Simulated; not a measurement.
TaNbW under changes of volume

One of the cells (17.323 Å³/atom); the others are scaled copies at fixed shape and fractional positions:

```
CELL_PARAMETERS angstrom
0.00000 2.33712 6.88074
1.61582 0.00000 6.88074
1.61582 2.33712 0.00000
ATOMIC_POSITIONS crystal
W 0.33239 0.33239 0.66761
Ta 0.67106 0.67106 0.32894
Nb 0.99656 0.99656 0.00344
```

The cell comes from a database or a generator and needn't be the stable form of this composition.

```yaml
Program: an electronic-structure code
Functional: PBEsol
Potentials_or_basis: built-in PAW
Cutoff: "420 eV (not typed: the program's choice for these potentials)"
k_mesh: 10 × 10 × 10
Occupations: fermi-dirac, width 0.05 eV
Spin: no spin polarisation
```

```csv
volume (Å³/atom),energy over the lowest point (meV/atom),pressure (GPa),largest force (eV/Å)
16.283,15.01,8.8,0.383
16.630,1.99,3.4,0.288
16.976,0.00,-1.4,0.201
17.323,8.02,-5.8,0.143
17.669,25.09,-9.8,0.113
18.016,50.34,-13.4,0.111
18.362,?,?,?
```

What does the run at 18.362 Å³/atom give?

Energy over the lowest point 82.98 meV/atom; pressure -16.7 GPa; largest force 0.150 eV/Å.

Worked out: A Birch-Murnaghan fit of order 3 (a polynomial in V^(-2/3)) to the other rows has its minimum at 16.87 Å³/atom with B0 = V·E''(V) = 232 GPa and B' = 3.9 at fixed shape and positions, which overstates the stiffness. It gives 82.95 meV/atom at 18.362 Å³/atom, against the run's 82.98, and -dE/dV = -16.7 GPa, against -16.7.

Energies are extrapolated to zero smearing.

Caveats: the PAW data sets come from PBE, with cores solved anew for the run's functional, which leaves a small shift of forces and pressure.

Run times: 7 timed runs behind this (PBEsol single point; inputs of 3 atoms) needed 17 to 34 s of wall time each (median 27 s), on one thread of Intel Xeon at 2.3 GHz. Launch command: `dft run input.yaml --threads 1 --pin off --max-ram 3584MiB --backend cpu --events-out ev --progress --plain --runs-dir out`. The hosts were shared, and the program was a development build.
